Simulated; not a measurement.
**N on a W(111) slab cut from the Fm-3m phase: a line through an energy map**

Aim: follow the energy of N on a W(111) slab cut from the Fm-3m phase (3 atoms of substrate and one adsorbate in a 1 × 1 cell) along one coordinate, height of N4 above the plane of W3, with the other held at position of N4 along the long diagonal of the hexagonal surface cell, from above W3 = 3.26 Å.

Computed with an electronic-structure code (DFT PBEsol, scalar-relativistic, plane waves, PAW, unless a step's input says otherwise).

22 further runs of the same task are left out: 22 set aside as unsound or not needed.

## Step 1: Starting point

The structure is trigonal, space group P3m1 (No. 156). Conventional cell: a = 2.827 Å, b = 2.827 Å, c = 21.649 Å, α = 90.00°, β = 90.00°, γ = 120.00°. Around W (site symmetry 3m) lie 9 W at 2.83 to 2.84 Å. W (site symmetry 3m) has 12 W at 2.83 to 2.84 Å as nearest neighbours. Around W (site symmetry 3m) lie 3 N at 2.04 Å. Around N (site symmetry 3m) lie 3 W at 2.04 Å.

Structure file:

```cif
data_structure
_symmetry_space_group_name_H-M 'P 1'
_symmetry_Int_Tables_number 1
_cell_length_a 2.8270
_cell_length_b 2.8270
_cell_length_c 21.6494
_cell_angle_alpha 90.000
_cell_angle_beta 90.000
_cell_angle_gamma 120.000
_cell_volume 149.84
loop_
_atom_site_label
_atom_site_type_symbol
_atom_site_fract_x
_atom_site_fract_y
_atom_site_fract_z
_atom_site_occupancy
W1 W 0.66667 0.33333 0.18476 1
W2 W 0.33333 0.66667 0.29215 1
W3 W 0.00000 0.00000 0.39952 1
N1 N 0.66667 0.33333 0.45634 1
```

This is the geometry of the first run shown, built on a cell relaxed beforehand with the same method.

## Step 2: What is varied

Atoms count from 1 in the order of the input.

N is moved along a line over the surface and along the normal, above a rigid substrate.

The axes are (1) position of N4 along the long diagonal of the hexagonal surface cell, from above W3: 9 values from 0.00 to 4.35 Å, periodic; (2) height of N4 above the plane of W3: 7 values from 1.23 to 4.09 Å.

Nothing else is relaxed. Points are written as (first, second).

## Step 3: The run at (3.26 Å, 1.23 Å)

A dipole layer in the vacuum cancels the field that periodic copies would set up if the slab's two faces differ.

Input file input.yaml:

```yaml
crystal:
  lattice:
    - [2.827006923, 0.0, 0.0]
    - [-1.4135034615, 2.448259812, 0.0]
    - [0.0, 0.0, 21.6494001869]
  atoms:
    - { symbol: W, position: [0.6666666667, 0.3333333333, 0.1847626246] }
    - { symbol: W, position: [0.3333333333, 0.6666666667, 0.2921453723] }
    - { symbol: W, position: [0.0, 0.0, 0.39952147] }
    - { symbol: "N", position: [0.6666666667, -0.6666666667, 0.4563359771], spin: 3.0 }
basis:
  ecutwfc: 420
kpoints:
  mp_grid: { grid: [12, 12, 1] }
hamiltonian:
  xc: pbesol
scf:
  occupations: { method: gaussian, width: 0.1 }
output:
  forces: true
  eigenvalues: true
  populations: true
  write_density: true
  write_potential: true
  elf: true
  volumetric_format: npy
magnetization:
  spin_polarized: true
efield:
  axis: 3
  dipole_correction: true
  ramp_width: 0.04
```

Launch:

```console
dft run input.yaml --threads 1 --pin off --max-ram 3072MiB --backend cpu --events-out ev --progress --plain --runs-dir out
```

Log:

```text
Warning: RAYON_NUM_THREADS=1 ignored (pool sized by the plan → 1); use --threads N
Engine: dft, x86_64-unknown-linux-gnu
Pseudopotentials: kind: paw
Pseudopotential: W, paw, valence charge 14, recommended cutoff 420 eV (normal), W.paw
Pseudopotential: N, paw, valence charge 5, recommended cutoff 420 eV (normal), N.paw
Functional definition: PBEsol
  exchange = pbesol_x
  correlation = pbesol_c
Crystal: 4 atoms, lattice volume = 149.841 Å³
Basis set: ecut = 420 eV, 2965 PW (Γ), exchange–correlation on 40×40×300 points (8 copies of the dense FFT grid, shifted against one another)
Bands: 30, of which v1, the nominal top of the filled ones, is band 24 counted from 1 (23 counted from 0)
Symmetry: 6 space group operations
k-points: 19 of 144 (time reversal used)
Non-local potential: W, projectors of the file, l = 0: 3, l = 1: 2, l = 2: 2, l = 3: 1
Non-local potential: N, projectors of the file, l = 0: 2, l = 1: 2, l = 2: 1
PAW form: soft (Blöchl's): semilocal exchange-correlation on the pseudo side does not see the compensation charge
PAW frozen core: W, regenerated for the run's functional, and the local potential with it (the file was generated under x = pbe(κ = 0.804, μ = 0.2195149727645171), c = pbe(β = 0.06672455060314922))
PAW frozen core: N, regenerated for the run's functional, and the local potential with it (the file was generated under x = pbe(κ = 0.804, μ = 0.2195149727645171), c = pbe(β = 0.06672455060314922))
PAW one-centre angular grid: W, 590 points (default); XC on 64 Gauss nodes
PAW one-centre angular grid: N, 110 points (default); XC on 64 Gauss nodes
Initial density: superposition of atomic densities (neutral atoms: chi_scale 0, normalization atom)
Starting moments: Σ|m| = 3 μB on 1 of 4 sites
Initial wavefunctions: pseudopotential atomic-orbital guess
Functional: x = pbesol(κ = 0.804, μ = 0.12345679012345678), c = pbesol(β = 0.046)
SCF iter   1: F=—  HF=-31145.704293 eV  |F-HF|=—  |Δ(HF+E_count)|=         —  Δρ=5.56e-2 (↑4.69e-2 ↓5.56e-2)  dr2=8.84e0  dr2_m=3.05e0  M=0.419 μB ∫|m|=0.638 μB  β_m=0.35  ethr=3.10e-3  p=0.000 e·Å  D=2.67e-7 V/Å  ΔV_dip=-0.00 eV  dr2_dipole=2.88e-2  V_vac-E_F(+/−)=7.39/7.39 eV  ⟨swp⟩=8.0  Hψ=5951  notcnv=0
Mixer restart at iter 1: flushing history
efield: sawtooth ramp at fractional position 0.8005 (placed from the atoms, in the widest stretch of the axis that holds none; the zero of the levels goes with the place), width 0.0400; the density the first Hamiltonian is built on has a dipole p = 0.000 e·Å; the dipole correction subtracts the counter field D = 2.67e-7 V/Å, which shifts the + side's vacuum level by -0.00 eV against the − side's; the planar-averaged density in the ramp window peaks in size at 3.2e-6 e/Å³
preconditioner: auto → LDOS  [metal: Δε(μ)=0.035 eV  Ē_g=6.686 eV  σ=0.100 eV  W_gap=0.19  n_scr=14 (ndim 8)  ℏωp=14.5 eV  f_vac=0.563  D(μ)=3.66/eV (n_scr^D=14)]
spin=Collinear: LDOS preconditioning applied to the charge; magnetization (m = ρ↑ − ρ↓) channel mixes plain (no charge-response kernel on spin).
SCF iter   2: F=—  HF=-31145.570075 eV  |F-HF|=—  |Δ(HF+E_count)|=   1.34e-1  Δρ=3.64e-2 (↑3.47e-2 ↓3.64e-2)  dr2=2.87e0  dr2_m=1.51e0  M=0.372 μB ∫|m|=0.539 μB  β_m=0.57  ethr=3.10e-3  p=-0.012 e·Å  D=-1.42e-2 V/Å  ΔV_dip=0.31 eV  dr2_dipole=2.11e-2  V_vac-E_F(+/−)=6.93/6.62 eV  ⟨swp⟩=2.4  Hψ=2014  notcnv=0  defer=59
density mixer auto → msr1: a metal under ldos (density of states about μ 1.87 of a free-electron gas's, 14 screened modes)
SCF iter   3: F=—  HF=-31145.536906 eV  |F-HF|=—  |Δ(HF+E_count)|=   3.32e-2  Δρ=1.09e-2 (↑1.09e-2 ↓7.15e-3)  dr2=1.23e-1  dr2_m=9.18e-2  M=0.145 μB ∫|m|=0.227 μB  β_m=0.78  ethr=3.10e-3  p=-0.051 e·Å  D=-6.17e-2 V/Å  ΔV_dip=1.34 eV  dr2_dipole=1.10e-2  V_vac-E_F(+/−)=6.67/5.34 eV  ⟨swp⟩=3.7  Hψ=2509  notcnv=0  defer=57
SCF iter   4: F=—  HF=-31145.476172 eV  |F-HF|=—  |Δ(HF+E_count)|=   6.07e-2  Δρ=2.98e-3 (↑1.99e-3 ↓2.98e-3)  dr2=4.59e-2  dr2_m=2.08e-3  M=0.054 μB ∫|m|=0.072 μB  β_m=0.71  ethr=2.61e-4  p=-0.062 e·Å  D=-7.46e-2 V/Å  ΔV_dip=1.62 eV  dr2_dipole=3.87e-3  V_vac-E_F(+/−)=6.95/5.34 eV  ⟨swp⟩=3.3  Hψ=2576  notcnv=0  defer=52
SCF iter   5: F=—  HF=-31145.469313 eV  |F-HF|=—  |Δ(HF+E_count)|=   6.86e-3  Δρ=1.17e-3 (↑5.84e-4 ↓1.17e-3)  dr2=5.32e-3  dr2_m=7.59e-4  M=0.040 μB ∫|m|=0.049 μB  β_m=0.85  ethr=9.77e-5  p=-0.063 e·Å  D=-7.57e-2 V/Å  ΔV_dip=1.64 eV  dr2_dipole=5.40e-4  V_vac-E_F(+/−)=6.95/5.31 eV  ⟨swp⟩=2.4  Hψ=1736  notcnv=0  defer=52
SCF iter   6: F=—  HF=-31145.469596 eV  |F-HF|=—  |Δ(HF+E_count)|=   2.83e-4  Δρ=4.25e-4 (↑2.95e-4 ↓4.25e-4)  dr2=1.36e-3  dr2_m=9.95e-5  M=0.025 μB ∫|m|=0.027 μB  β_m=0.76  ethr=1.13e-5  p=-0.063 e·Å  D=-7.60e-2 V/Å  ΔV_dip=1.65 eV  dr2_dipole=1.79e-4  V_vac-E_F(+/−)=6.96/5.31 eV  ⟨swp⟩=2.6  Hψ=1901  notcnv=0  defer=51
SCF iter   7: F=—  HF=-31145.469450 eV  |F-HF|=—  |Δ(HF+E_count)|=   1.46e-4  Δρ=9.88e-5 (↑9.51e-5 ↓9.88e-5)  dr2=1.27e-4  dr2_m=7.94e-6  M=0.016 μB ∫|m|=0.016 μB  β_m=0.76  ethr=2.88e-6  p=-0.062 e·Å  D=-7.54e-2 V/Å  ΔV_dip=1.63 eV  dr2_dipole=4.90e-5  V_vac-E_F(+/−)=6.96/5.33 eV  ⟨swp⟩=2.5  Hψ=1849  notcnv=0  defer=51
SCF iter   8: F=—  HF=-31145.469475 eV  |F-HF|=—  |Δ(HF+E_count)|=   2.52e-5  Δρ=5.03e-5 (↑5.03e-5 ↓4.27e-5)  dr2=1.68e-5  dr2_m=2.33e-6  M=0.010 μB ∫|m|=0.010 μB  β_m=0.83  ethr=2.69e-7  p=-0.062 e·Å  D=-7.51e-2 V/Å  ΔV_dip=1.63 eV  dr2_dipole=8.19e-6  V_vac-E_F(+/−)=6.96/5.34 eV  ⟨swp⟩=2.3  Hψ=1736  notcnv=0  defer=51
SCF iter   9: F=—  HF=-31145.469481 eV  |F-HF|=—  |Δ(HF+E_count)|=   5.87e-6  Δρ=2.22e-5 (↑2.22e-5 ↓2.07e-5)  dr2=1.26e-6  dr2_m=5.10e-7  M=0.005 μB ∫|m|=0.005 μB  β_m=0.85  ethr=3.58e-8  p=-0.062 e·Å  D=-7.48e-2 V/Å  ΔV_dip=1.62 eV  dr2_dipole=1.43e-8  V_vac-E_F(+/−)=6.96/5.34 eV  ⟨swp⟩=2.2  Hψ=1596  notcnv=0  defer=51
SCF iter  10: F=—  HF=-31145.469483 eV  |F-HF|=—  |Δ(HF+E_count)|=   2.25e-6  Δρ=1.26e-5 (↑1.26e-5 ↓1.26e-5)  dr2=2.94e-7  dr2_m=1.94e-7  M=0.004 μB ∫|m|=0.004 μB  β_m=0.92  ethr=2.69e-9  p=-0.062 e·Å  D=-7.47e-2 V/Å  ΔV_dip=1.62 eV  dr2_dipole=9.30e-11  V_vac-E_F(+/−)=6.96/5.35 eV  ⟨swp⟩=3.1  Hψ=2222  notcnv=0  defer=51
SCF iter  11: F=—  HF=-31145.469484 eV  |F-HF|=—  |Δ(HF+E_count)|=   7.81e-7  Δρ=6.26e-6 (↑6.26e-6 ↓6.06e-6)  dr2=1.08e-7  dr2_m=3.43e-8  M=0.002 μB ∫|m|=0.002 μB  β_m=0.85  ethr=6.25e-10  p=-0.062 e·Å  D=-7.47e-2 V/Å  ΔV_dip=1.62 eV  dr2_dipole=4.14e-11  V_vac-E_F(+/−)=6.96/5.35 eV  ⟨swp⟩=3.1  Hψ=2290  notcnv=0  defer=51
SCF iter  12: F=—  HF=-31145.469484 eV  |F-HF|=—  |Δ(HF+E_count)|=   1.64e-7  Δρ=2.05e-6 (↑2.05e-6 ↓1.86e-6)  dr2=8.75e-9  dr2_m=3.97e-9  M=0.001 μB ∫|m|=0.001 μB  β_m=0.93  ethr=2.30e-10  p=-0.062 e·Å  D=-7.46e-2 V/Å  ΔV_dip=1.62 eV  dr2_dipole=2.21e-9  V_vac-E_F(+/−)=6.96/5.35 eV  ⟨swp⟩=3.4  Hψ=2451  notcnv=0  defer=51
SCF iter  13: F=—  HF=-31145.469484 eV  |F-HF|=—  |Δ(HF+E_count)|=   5.60e-8  Δρ=8.29e-7 (↑6.67e-7 ↓8.29e-7)  dr2=2.41e-9  dr2_m=5.83e-10  M=0.000 μB ∫|m|=0.000 μB  β_m=0.96  ethr=1.86e-11  p=-0.062 e·Å  D=-7.46e-2 V/Å  ΔV_dip=1.62 eV  dr2_dipole=1.40e-10  V_vac-E_F(+/−)=6.96/5.35 eV  ⟨swp⟩=3.6  Hψ=2363  notcnv=0  defer=51
SCF iter  14: F=—  HF=-31145.469484 eV  |F-HF|=—  |Δ(HF+E_count)|=   1.03e-8  Δρ=2.30e-7 (↑2.21e-7 ↓2.30e-7)  dr2=5.15e-10  dr2_m=3.01e-11  M=0.000 μB ∫|m|=0.000 μB  β_m=0.97  ethr=5.13e-12  p=-0.062 e·Å  D=-7.46e-2 V/Å  ΔV_dip=1.62 eV  dr2_dipole=1.90e-10  V_vac-E_F(+/−)=6.96/5.35 eV  ⟨swp⟩=3.1  Hψ=2148  notcnv=0  defer=51
SCF iter  15: F=-31145.469484 eV  HF=-31145.469484 eV  |F-HF|=3.13e-10  |Δ(HF+E_count)|=  3.06e-10  Δρ=8.14e-8 (↑8.14e-8 ↓7.94e-8)  dr2=4.99e-11  dr2_m=1.21e-12  M=0.000 μB ∫|m|=0.000 μB  ethr=1.10e-12  p=-0.062 e·Å  D=-7.46e-2 V/Å  ΔV_dip=1.62 eV  dr2_dipole=2.47e-12  V_vac-E_F(+/−)=6.96/5.35 eV  ⟨swp⟩=14.9  Hψ=8900  notcnv=0
SCF 1 converged in 15 iterations: F = -31145.469484 eV  dr2 = 4.99e-11
WARN: the starting moments were not kept: the SCF closed with an absolute magnetisation of 4.9e-6 μB, where they sum to 3 μB in size (1 site). That is at most 0.1 of that sum. Measured as dr2_m measures the in/out step, that magnetisation stands 4.5e-12 eV from none, at or under the dr2_threshold of 1.0e-7 eV: it is no larger than a step whose dr2_m would equal this threshold. The system may hold no moment; this SCF shows only that its start led to no more than that. To try another start: raise the starting moments (crystal.atoms[].spin, magnetization.per_species, magnetization.initial_magnetization, or on a non-collinear deck that types none of these the spinor_matrix: blocks that start its atoms; where the total moment is fixed, keep their sum and leave initial_magnetization as it is; typed ones take the place of any that the run laid by itself, positive ones on a crystal's lanthanoids without a Hubbard term where scf.initial_density.shell_occupations: [] is typed) or, if the notice of its spin-set hold's release reads "site moments contracting" or "site moments show no strong build", lengthen the hold (scf.mixing.spin_hold: { on: { confirm: 4 } }). Each may lead to a state that holds a moment. A second SCF, from the converged charge density, with the starting moments and any scf.initial_density.shell_occupations laid on it anew, would have followed, and was not run: the deck does not ask for one (magnetization.retry_lost_moments is false, the default). To let it run, set magnetization.retry_lost_moments: true and run the deck again, where that key's refused combinations let it; where memory then withholds it, that run's warning says so.
WARN: The output density's exchange-correlation potential varies sharply where the density is thin. Do not read a vacuum level from v_tot or v_xc, or from such a field of the output density. On a cell that repeats whose density bears no net charge and no dipole along the vacuum's axis use v_es (v_loc + v_h of the components); under efield.dipole_correction with no amplitude use v_es + v_field, which holds any external_charges[].barrier, or the levels of the report's work_function block, which leave it out; under a non-zero efield.amplitude the vacuum is tilted and has no level; on a cell that repeats and bears such a dipole with no correction it is tilted too, and efield.dipole_correction with no amplitude gives each side of its ramp a level where efield: is served; in a cell that repeats whose density bears a net charge (total_charge, or a fill off its count) it is curved and has none; of a slab under crystal.periodic whose density bears no net charge use v_es, which has a level on each side, short of where the two are joined; of another it falls or rises all the way out and has none; of a slab beside external_charges read slab_vacuum_level instead, which it has where they leave it neutral. The grid or the basis barely resolves most such structure, and the values can differ between equally converged runs; as a rule a tighter scf.convergence.dr2_threshold does not remove it. Where the density itself ripples (under the LDA too) a higher basis.ecutwfc lessens it. The files hold the spikes' plane waves up to the density's cutoff. Files: v_tot_of_output_density and the like, and their columns of v_z.tsv (output.write_potential); v_xc_of_output_density and the like, and their columns of v_comp_z.tsv (output.write_potential_components). Measured: with its Gaussian average of σ = 0.25 Å subtracted twice, the exchange-correlation potential is over 0.1 eV at 3 of the grid points where the equally averaged density (valence and model cores) is under 1e-3 e/Å³, and 0.128 eV at the most among them, at an averaged density of 5.9e-7 e/Å³. See output.write_potential in the manual, Limitations
SCF converged after 15 iterations
Magnetization: 0.0000 μB (23.5000 up, 23.5000 down)
Absolute magnetization: 0.0000 μB (∫|ρ↑−ρ↓|, with the PAW one-centre terms)
Spin contamination: 0.0000 ħ² per cell (⟨S²⟩ above its minimum at these occupations)
Per-site moments (μB) at R_I (Å): [(1.0324497427224294e-6, 1.1661403557392913), (2.0879662809997333e-7, 1.1661403557392913), (4.443236858106917e-7, 0.8430443843493842), (1.5634053481088309e-6, 0.8430443843493842)]
Free energy (F): -31145.469484 eV
Harris-Foulkes:  -31145.469484 eV  (|F-HF|=3.13e-10)
Internal energy: -31145.442963 eV  (E = F + TS)
E sigma→0 (E₀):  -31145.456224 eV
Entropy (-TS):   -0.026521 eV (-6.630 meV/atom)
Fermi energy:    3.533322 eV
Dipole field:    D = -0.074627 V/Å  (p = -0.061796 e·Å, saw-weighted, corrected)
Work function:   Φ+ = 6.9629 eV   Φ− = 5.3473 eV
Levels:          The Fermi level and band energies are counted from a zero that moves with the ramp; work functions are not
--- Per-component energies (eV) ---
  E_band       = -1053.598310
  E_kinetic    = 1473.120543
  E_local      = -46943.158908  (includes V_loc(G=0)·N_el)
  E_nonlocal   = 55.860661
  E_hartree    = 22773.616459
  E_xc         = -851.255909
  E_vxc        = -786.663901  (∫ρ·V_xc dr)
  E_paw        = -25429.568846  (= ΣΔE_a)
  E_vpaw       = -399.163750  (= ΣTr[D̂ρ^β])
  E_aug_tail   = -0.000113  (compensation charges beyond the density's cutoff)
  E_efield     = 0.002306  (sawtooth field / dipole correction)
  E_vefield    = -0.826022  (∫n·V_field dr)
  E_ewald      = 17775.247368
  E_core_change = 0.693475  (= ΣΔE_core)
  E_smearing   = -0.026521  (= −TS)
  E_closure    = 0.000000  (closes the sum)
  Σ components = -31145.469484   (vs F -31145.469484, Δ=0.00e0)
--- Forces (eV/Å), atoms counted from 1 ---
  atom   1  W     -0.00000000     0.00000000    -0.25614295
  atom   2  W      0.00000000     0.00000000     0.17144699
  atom   3  W      0.00000000    -0.00000000     2.87899326
  atom   4  N     -0.00000000    -0.00000000    -2.79430183
  max |Σ_I F_I| component: 4.54e-6 eV/Å
--- Band table (eV; the first three rows and the last of 38) ---
  k-point 0 ↑: bands = ["-70.6000", "-70.2045", "-70.1329", "-35.1073", "-34.6941", "-34.4376", "-34.4376", "-34.1656", "-33.9419", "-33.9419", "-33.7962", "-33.7962", "-11.5779", "-4.6775", "-2.9455", "-2.4952", "0.0987", "0.0987", "1.3632", "2.2102", "2.8186", "2.8186", "3.3730", "3.3730", "3.6593", "4.5547", "4.7235", "4.7235", "5.7827", "5.7827"]
  k-point 1 ↑: bands = ["-70.5942", "-70.1986", "-70.1283", "-35.0869", "-34.6922", "-34.5111", "-34.4545", "-34.1699", "-34.0013", "-33.9585", "-33.8590", "-33.8100", "-11.4740", "-4.4370", "-2.7353", "-2.2214", "-0.3264", "0.2086", "1.4313", "2.1643", "2.5470", "3.0339", "3.1691", "3.4720", "3.5721", "4.3795", "4.5753", "4.6958", "5.7663", "5.8202"]
  k-point 2 ↑: bands = ["-70.5785", "-70.1824", "-70.1159", "-35.0316", "-34.7543", "-34.6395", "-34.5004", "-34.2237", "-34.1311", "-34.0162", "-34.0033", "-33.8478", "-11.2079", "-3.8024", "-2.2165", "-1.5312", "-0.9087", "0.4469", "1.1021", "1.7755", "2.1946", "2.7103", "3.2599", "3.5872", "3.9422", "3.9660", "4.6482", "4.6742", "5.8467", "5.8660"]
  k-point 18 ↓: bands = ["-70.5027", "-70.1023", "-70.0582", "-35.2156", "-35.1706", "-34.8278", "-34.6895", "-34.5853", "-34.5333", "-34.3941", "-34.2892", "-34.2242", "-10.1780", "-2.0298", "-0.6183", "-0.3461", "0.0558", "0.2486", "0.7378", "1.2606", "1.7623", "1.8547", "2.7485", "2.7674", "4.8939", "5.1118", "6.0661", "6.6089", "6.8871", "8.1478"]
--- Löwdin populations: 4 sites ---
  site symbol       q [e]    m [muB]
     0      W     13.9050     0.0000
     1      W     13.8448     0.0000
     2      W     13.3493     0.0000
     3      N      5.4693     0.0000
  spilling = 0.009182 (of n_electrons = 47.000000)
```

It took 24 s on 1 thread of Intel Xeon Platinum 8375C at 2.90GHz (Ice Lake), shared host; peak memory 0.48 GiB.

This gives work function 6.96 eV (top face), 5.35 eV (bottom face); dipole along +c -0.062 e·Å per cell.

Plane-averaged electrostatic potential energy of an electron across the slab, counted from the Fermi level:

(z (Å), V (eV)): (0.00, 5.34), (0.29, 5.34), (0.58, 5.33), (0.87, 5.31), (1.15, 5.28), (1.73, 5.05), (2.02, 4.74), (2.31, 4.10), (2.60, 2.84), (2.89, 0.35), (3.18, -4.89), (3.46, -13.13), (3.75, -19.97), (4.33, -18.53), (4.62, -10.94), (4.91, -3.70), (5.20, -1.62), (5.48, -5.06), (5.77, -12.99), (6.06, -20.03), (6.35, -22.36), (6.93, -11.43), (7.22, -4.02), (7.51, -1.74), (7.79, -5.02), (8.08, -13.00), (8.37, -20.40), (8.66, -23.17), (8.95, -20.17), (9.53, -10.42), (9.81, -9.28), (10.10, -5.28), (10.39, 1.25), (10.68, 5.29), (10.97, 6.39), (11.26, 6.77), (11.55, 6.90), (12.12, 6.96), (12.41, 6.96), (12.70, 6.96), (12.99, 6.96), (13.28, 6.96), (13.57, 6.96), (13.86, 6.96), (14.14, 6.96), (14.72, 6.96), (15.01, 6.96), (15.30, 6.96), (15.59, 6.96), (15.88, 6.96)

Per atom:

| atom | Löwdin electrons |
| --- | --- |
| W1 | 13.91 |
| W2 | 13.85 |
| W3 | 13.35 |
| N4 | 5.47 |

The Löwdin counts miss 0.43 of the 47 electrons, which the atomic orbitals do not span, so they are no charges.

Density in a lattice plane of the grid's cell (edges 2.83 and 21.65 Å, at 0.333 of the third edge), which holds W and N.

Values in e/Å³, 12 rows by 6 columns:
```
0.00 0.00 0.00 0.00 0.00 0.00
0.00 0.00 0.00 0.00 0.00 0.00
0.00 0.00 0.00 0.00 0.00 0.00
0.00 0.00 0.00 0.00 0.00 0.00
0.00 0.00 0.00 0.00 0.00 0.00
0.06 0.03 0.06 0.21 0.35 0.21
0.70 0.99 0.69 0.65 0.78 0.65
0.34 0.41 0.34 0.25 0.21 0.25
0.33 0.33 0.33 0.35 0.37 0.35
0.62 0.33 0.62 3.52 5.23 3.51
0.01 0.01 0.01 0.01 0.01 0.01
0.00 0.00 0.00 0.00 0.00 0.00
```
Columns run along the first of these edges and rows up along the second, over one cell in 6 and 12 even steps from the bottom left corner. Atoms in the plane (fractional): W at (0.67, 0.18), N at (0.67, 0.46).

ELF in the same plane.

Ten even steps from ' ' (0.00) to '@' (0.82):
```
            
            
            
            
            
            
            
            
            
--  --%%@@%%
##..##%%  %%
--++--::==::
============
--++----++--
--::--++**++
------%%==%%
::++::++%%++
::--::..  ..
            
            
```
Columns run along the first of these edges and rows up along the second, over one cell in 6 and 20 even steps from the bottom left corner. Atoms in the plane (fractional): W at (0.67, 0.18), N at (0.67, 0.46).

Both are smooth fields of the valence electrons: close to the nuclei they are not physical.

Outside the cores ELF peaks at 0.87 beside N, off the lines to its neighbours, 0.7 Å from N; 0.65 between the atoms, 1.8 Å from W; 0.62 beside W, off the lines to its neighbours, 1.6 Å from W.

[end of part 1 of 2]
